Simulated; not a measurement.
# Molecular dynamics of K₃Ce₄Se₁₆, charge -1

The input (input.yaml):

```yaml
crystal:
  lattice:
    - [-6.404396, -6.404396, 0.0]
    - [6.404396, -6.404396, 0.0]
    - [0.0, 0.0, 8.378836]
  atoms:
    - { symbol: K, position: [-0.02276133, 0.42645004, 0.48909238] }
    - { symbol: Ce, position: [-0.01914976, 0.48021415, 0.00416489] }
    - { symbol: Ce, position: [0.49351946, 0.49278452, -0.02768594] }
    - { symbol: Se, position: [0.70144449, 0.4443383, 0.21605506] }
    - { symbol: Se, position: [0.07293757, 0.21088132, 0.21269105] }
    - { symbol: Se, position: [0.92326242, 0.74019603, 0.22096389] }
    - { symbol: Se, position: [0.1241113, 0.72451884, 0.77786642] }
    - { symbol: Se, position: [0.83136211, 0.22381588, 0.75563223] }
    - { symbol: Se, position: [0.27033508, 0.61348227, 0.19162424] }
    - { symbol: Se, position: [0.75552557, 0.59897159, 0.75674236] }
    - { symbol: Se, position: [0.21783049, 0.40746812, 0.78174684] }
    - { symbol: K, position: [0.46157639, -0.01525998, 0.51053396] }
    - { symbol: K, position: [-0.0473804, -0.05070033, 0.46950899] }
    - { symbol: Ce, position: [0.49879429, 0.02825213, -0.07513161] }
    - { symbol: Ce, position: [-0.02634371, -0.01789319, -0.03432409] }
    - { symbol: Se, position: [0.25011317, 0.88297621, 0.20953228] }
    - { symbol: Se, position: [0.63858135, 0.75769691, 0.19558497] }
    - { symbol: Se, position: [0.35966674, 0.23265298, 0.18636428] }
    - { symbol: Se, position: [0.55438244, 0.28640183, 0.72902926] }
    - { symbol: Se, position: [0.40948683, 0.75812261, 0.79433874] }
    - { symbol: Se, position: [0.74482228, 0.10295705, 0.19075982] }
    - { symbol: Se, position: [0.19279692, 0.11618362, 0.76483213] }
    - { symbol: Se, position: [0.74651274, 0.86900086, 0.77161412] }
total_charge: -1
basis:
  ecutwfc: 420.0
kpoints:
  mp_grid: { grid: [1, 1, 2] }
hamiltonian:
  xc: lda
scf:
  occupations: { method: fermi_dirac, width: 0.002 }
  lower_state_search: "off"
  max_iter: 67
md:
  timestep: 2
  n_steps: 120
  ensemble: nve
  temperature: 910.0
  initial_velocities: maxwell_boltzmann
  seed: 702284
```

Command:

```bash
$ dft run input.yaml --threads 2 --pin off --max-ram 5120MiB --backend cpu --events-out ev --progress --plain --runs-dir out
```

It goes on from the last frame of an earlier run, with new velocities.

Output, in part (warnings, step lines):

```
md step     0: t =     0.00 fs  T =   910.0 K  F+E_penalty+E_count = -116227.70505038 eV  E_kin = 2.587785 eV  conserved = -116225.11726520 eV  (63 SCF iters)
md step     1: t =     2.00 fs  T =   903.4 K  F+E_penalty+E_count = -116227.68623143 eV  E_kin = 2.568981 eV  conserved = -116225.11725013 eV  (39 SCF iters)
md step     2: t =     4.00 fs  T =   896.3 K  F+E_penalty+E_count = -116227.66595356 eV  E_kin = 2.548720 eV  conserved = -116225.11723347 eV  (42 SCF iters)
md step     3: t =     6.00 fs  T =   888.7 K  F+E_penalty+E_count = -116227.64447294 eV  E_kin = 2.527257 eV  conserved = -116225.11721595 eV  (40 SCF iters)
md step     4: t =     8.00 fs  T =   880.8 K  F+E_penalty+E_count = -116227.62208413 eV  E_kin = 2.504888 eV  conserved = -116225.11719597 eV  (41 SCF iters)
md step     5: t =    10.00 fs  T =   872.8 K  F+E_penalty+E_count = -116227.59911977 eV  E_kin = 2.481945 eV  conserved = -116225.11717517 eV  (19 SCF iters)
md step     6: t =    12.00 fs  T =   864.6 K  F+E_penalty+E_count = -116227.57594727 eV  E_kin = 2.458795 eV  conserved = -116225.11715242 eV  (25 SCF iters)
md step     7: t =    14.00 fs  T =   856.6 K  F+E_penalty+E_count = -116227.55296288 eV  E_kin = 2.435835 eV  conserved = -116225.11712790 eV  (21 SCF iters)
md step     8: t =    16.00 fs  T =   848.7 K  F+E_penalty+E_count = -116227.53058339 eV  E_kin = 2.413480 eV  conserved = -116225.11710308 eV  (22 SCF iters)
md step     9: t =    18.00 fs  T =   841.2 K  F+E_penalty+E_count = -116227.50923506 eV  E_kin = 2.392156 eV  conserved = -116225.11707877 eV  (20 SCF iters)
md step    10: t =    20.00 fs  T =   834.2 K  F+E_penalty+E_count = -116227.48934116 eV  E_kin = 2.372286 eV  conserved = -116225.11705513 eV  (43 SCF iters)
md step    11: t =    22.00 fs  T =   827.9 K  F+E_penalty+E_count = -116227.47130853 eV  E_kin = 2.354276 eV  conserved = -116225.11703301 eV  (18 SCF iters)
md step    12: t =    24.00 fs  T =   822.3 K  F+E_penalty+E_count = -116227.45551394 eV  E_kin = 2.338500 eV  conserved = -116225.11701416 eV  (19 SCF iters)
md step    13: t =    26.00 fs  T =   817.7 K  F+E_penalty+E_count = -116227.44229139 eV  E_kin = 2.325292 eV  conserved = -116225.11699900 eV  (23 SCF iters)
md step    14: t =    28.00 fs  T =   814.1 K  F+E_penalty+E_count = -116227.43192106 eV  E_kin = 2.314934 eV  conserved = -116225.11698699 eV  (24 SCF iters)
md step    15: t =    30.00 fs  T =   811.5 K  F+E_penalty+E_count = -116227.42462138 eV  E_kin = 2.307642 eV  conserved = -116225.11697903 eV  (21 SCF iters)
md step    16: t =    32.00 fs  T =   810.1 K  F+E_penalty+E_count = -116227.42054411 eV  E_kin = 2.303568 eV  conserved = -116225.11697587 eV  (21 SCF iters)
md step    17: t =    34.00 fs  T =   809.8 K  F+E_penalty+E_count = -116227.41977327 eV  E_kin = 2.302796 eV  conserved = -116225.11697741 eV  (22 SCF iters)
md step    18: t =    36.00 fs  T =   810.7 K  F+E_penalty+E_count = -116227.42232763 eV  E_kin = 2.305345 eV  conserved = -116225.11698280 eV  (22 SCF iters)
md step    19: t =    38.00 fs  T =   812.7 K  F+E_penalty+E_count = -116227.42816611 eV  E_kin = 2.311175 eV  conserved = -116225.11699127 eV  (22 SCF iters)
md step    20: t =    40.00 fs  T =   815.9 K  F+E_penalty+E_count = -116227.43719597 eV  E_kin = 2.320194 eV  conserved = -116225.11700198 eV  (43 SCF iters)
md step    21: t =    42.00 fs  T =   820.1 K  F+E_penalty+E_count = -116227.44928237 eV  E_kin = 2.332268 eV  conserved = -116225.11701454 eV  (27 SCF iters)
md step    22: t =    44.00 fs  T =   825.4 K  F+E_penalty+E_count = -116227.46425763 eV  E_kin = 2.347229 eV  conserved = -116225.11702908 eV  (26 SCF iters)
md step    23: t =    46.00 fs  T =   831.6 K  F+E_penalty+E_count = -116227.48192959 eV  E_kin = 2.364885 eV  conserved = -116225.11704499 eV  (28 SCF iters)
md step    24: t =    48.00 fs  T =   838.7 K  F+E_penalty+E_count = -116227.50208914 eV  E_kin = 2.385028 eV  conserved = -116225.11706095 eV  (37 SCF iters)
md step    25: t =    50.00 fs  T =   846.6 K  F+E_penalty+E_count = -116227.52451928 eV  E_kin = 2.407445 eV  conserved = -116225.11707395 eV  (50 SCF iters)
md step    26: t =    52.00 fs  T =   855.2 K  F+E_penalty+E_count = -116227.54900376 eV  E_kin = 2.431917 eV  conserved = -116225.11708656 eV  (60 SCF iters)
md step    27: t =    54.00 fs  T =   864.4 K  F+E_penalty+E_count = -116227.57530632 eV  E_kin = 2.458202 eV  conserved = -116225.11710454 eV  (52 SCF iters)
md step    28: t =    56.00 fs  T =   874.2 K  F+E_penalty+E_count = -116227.60313763 eV  E_kin = 2.486009 eV  conserved = -116225.11712867 eV  (56 SCF iters)
md step    29: t =    58.00 fs  T =   884.4 K  F+E_penalty+E_count = -116227.63214687 eV  E_kin = 2.514990 eV  conserved = -116225.11715710 eV  (48 SCF iters)
md step    30: t =    60.00 fs  T =   894.9 K  F+E_penalty+E_count = -116227.66192567 eV  E_kin = 2.544736 eV  conserved = -116225.11718923 eV  (57 SCF iters)
md step    31: t =    62.00 fs  T =   905.4 K  F+E_penalty+E_count = -116227.69201607 eV  E_kin = 2.574791 eV  conserved = -116225.11722487 eV  (49 SCF iters)
md step    32: t =    64.00 fs  T =   915.9 K  F+E_penalty+E_count = -116227.72192256 eV  E_kin = 2.604660 eV  conserved = -116225.11726252 eV  (44 SCF iters)
md step    33: t =    66.00 fs  T =   926.2 K  F+E_penalty+E_count = -116227.75112866 eV  E_kin = 2.633828 eV  conserved = -116225.11730097 eV  (45 SCF iters)
md step    34: t =    68.00 fs  T =   936.0 K  F+E_penalty+E_count = -116227.77912585 eV  E_kin = 2.661791 eV  conserved = -116225.11733524 eV  (43 SCF iters)
md step    35: t =    70.00 fs  T =   945.3 K  F+E_penalty+E_count = -116227.80547756 eV  E_kin = 2.688120 eV  conserved = -116225.11735783 eV  (52 SCF iters)
md step    36: t =    72.00 fs  T =   953.9 K  F+E_penalty+E_count = -116227.82990012 eV  E_kin = 2.712533 eV  conserved = -116225.11736703 eV  (44 SCF iters)
md step    37: t =    74.00 fs  T =   961.7 K  F+E_penalty+E_count = -116227.85229633 eV  E_kin = 2.734933 eV  conserved = -116225.11736355 eV  (46 SCF iters)
md step    38: t =    76.00 fs  T =   968.9 K  F+E_penalty+E_count = -116227.87275015 eV  E_kin = 2.755401 eV  conserved = -116225.11734877 eV  (42 SCF iters)
md step    39: t =    78.00 fs  T =   975.5 K  F+E_penalty+E_count = -116227.89150813 eV  E_kin = 2.774184 eV  conserved = -116225.11732444 eV  (54 SCF iters)
md step    40: t =    80.00 fs  T =   981.7 K  F+E_penalty+E_count = -116227.90895078 eV  E_kin = 2.791657 eV  conserved = -116225.11729370 eV  (44 SCF iters)
md step    41: t =    82.00 fs  T =   987.5 K  F+E_penalty+E_count = -116227.92554667 eV  E_kin = 2.808285 eV  conserved = -116225.11726119 eV  (36 SCF iters)
md step    42: t =    84.00 fs  T =   993.3 K  F+E_penalty+E_count = -116227.94178532 eV  E_kin = 2.824553 eV  conserved = -116225.11723246 eV  (42 SCF iters)
Error: did not converge after 67 iterations: dr2 = 7.83e-8 (threshold 2.30e-8), under the density mixer `msr1`, which `scf.mixing.algorithm: auto` chose by the deck's other keys (type `scf.mixing.algorithm: msr1` to keep it); raise `scf.max_iter`, which need not help a stalled SCF, or adjust the …
```

The calculation stopped without meeting its thresholds. The conserved energy stayed within 0.013 meV per atom of its start (net change 0.0014 meV per atom), so the integration is sound. A run of 0.084 ps of so small a system gives no equilibrium averages. The smearing is very narrow for this mesh. Limits of this set-up: coarse k mesh, magnetic elements without spin, no spin, though dangling bonds at a vacancy may carry it, a small cell, in which the defect meets its images, a typed lattice constant that wasn't relaxed here, charged cell in a uniform background, uncorrected.

Mean squared displacements from the first frame to the last, about the centre of mass: K 0.45 Å², Ce 0.09 Å², Se 0.12 Å².

Last frame:

```xyz
23
Lattice="-6.4044 -6.4044 0.0000 6.4044 -6.4044 0.0000 0.0000 0.0000 8.3788" Properties=species:S:1:pos:R:3
K 3.043 -2.608 4.030
Ce 3.128 -3.202 0.089
Ce 0.145 -6.497 -0.076
Se -2.109 -7.066 1.666
Se 0.852 -1.918 1.633
Se -0.853 -10.639 1.550
Se 3.849 -5.359 6.379
Se -3.867 -6.655 6.516
Se 2.374 -5.473 1.859
Se -1.239 -8.671 6.445
Se 0.956 -3.641 6.471
K -3.585 -2.990 3.779
K 0.598 0.063 4.193
Ce -2.909 -3.228 -0.434
Ce 0.035 0.161 0.037
Se 4.136 -7.362 1.464
Se 0.926 -8.815 1.341
Se -1.075 -3.827 1.712
Se -1.640 -5.239 6.305
Se 2.265 -7.331 6.272
Se -3.796 -5.530 1.577
Se -0.820 -1.937 6.501
Se 0.754 -10.415 6.145
```

Run time: 26 min on 2 threads of Intel(R) Xeon(R) Platinum 8488C (Sapphire Rapids) (shared host), peak memory 2 GiB.
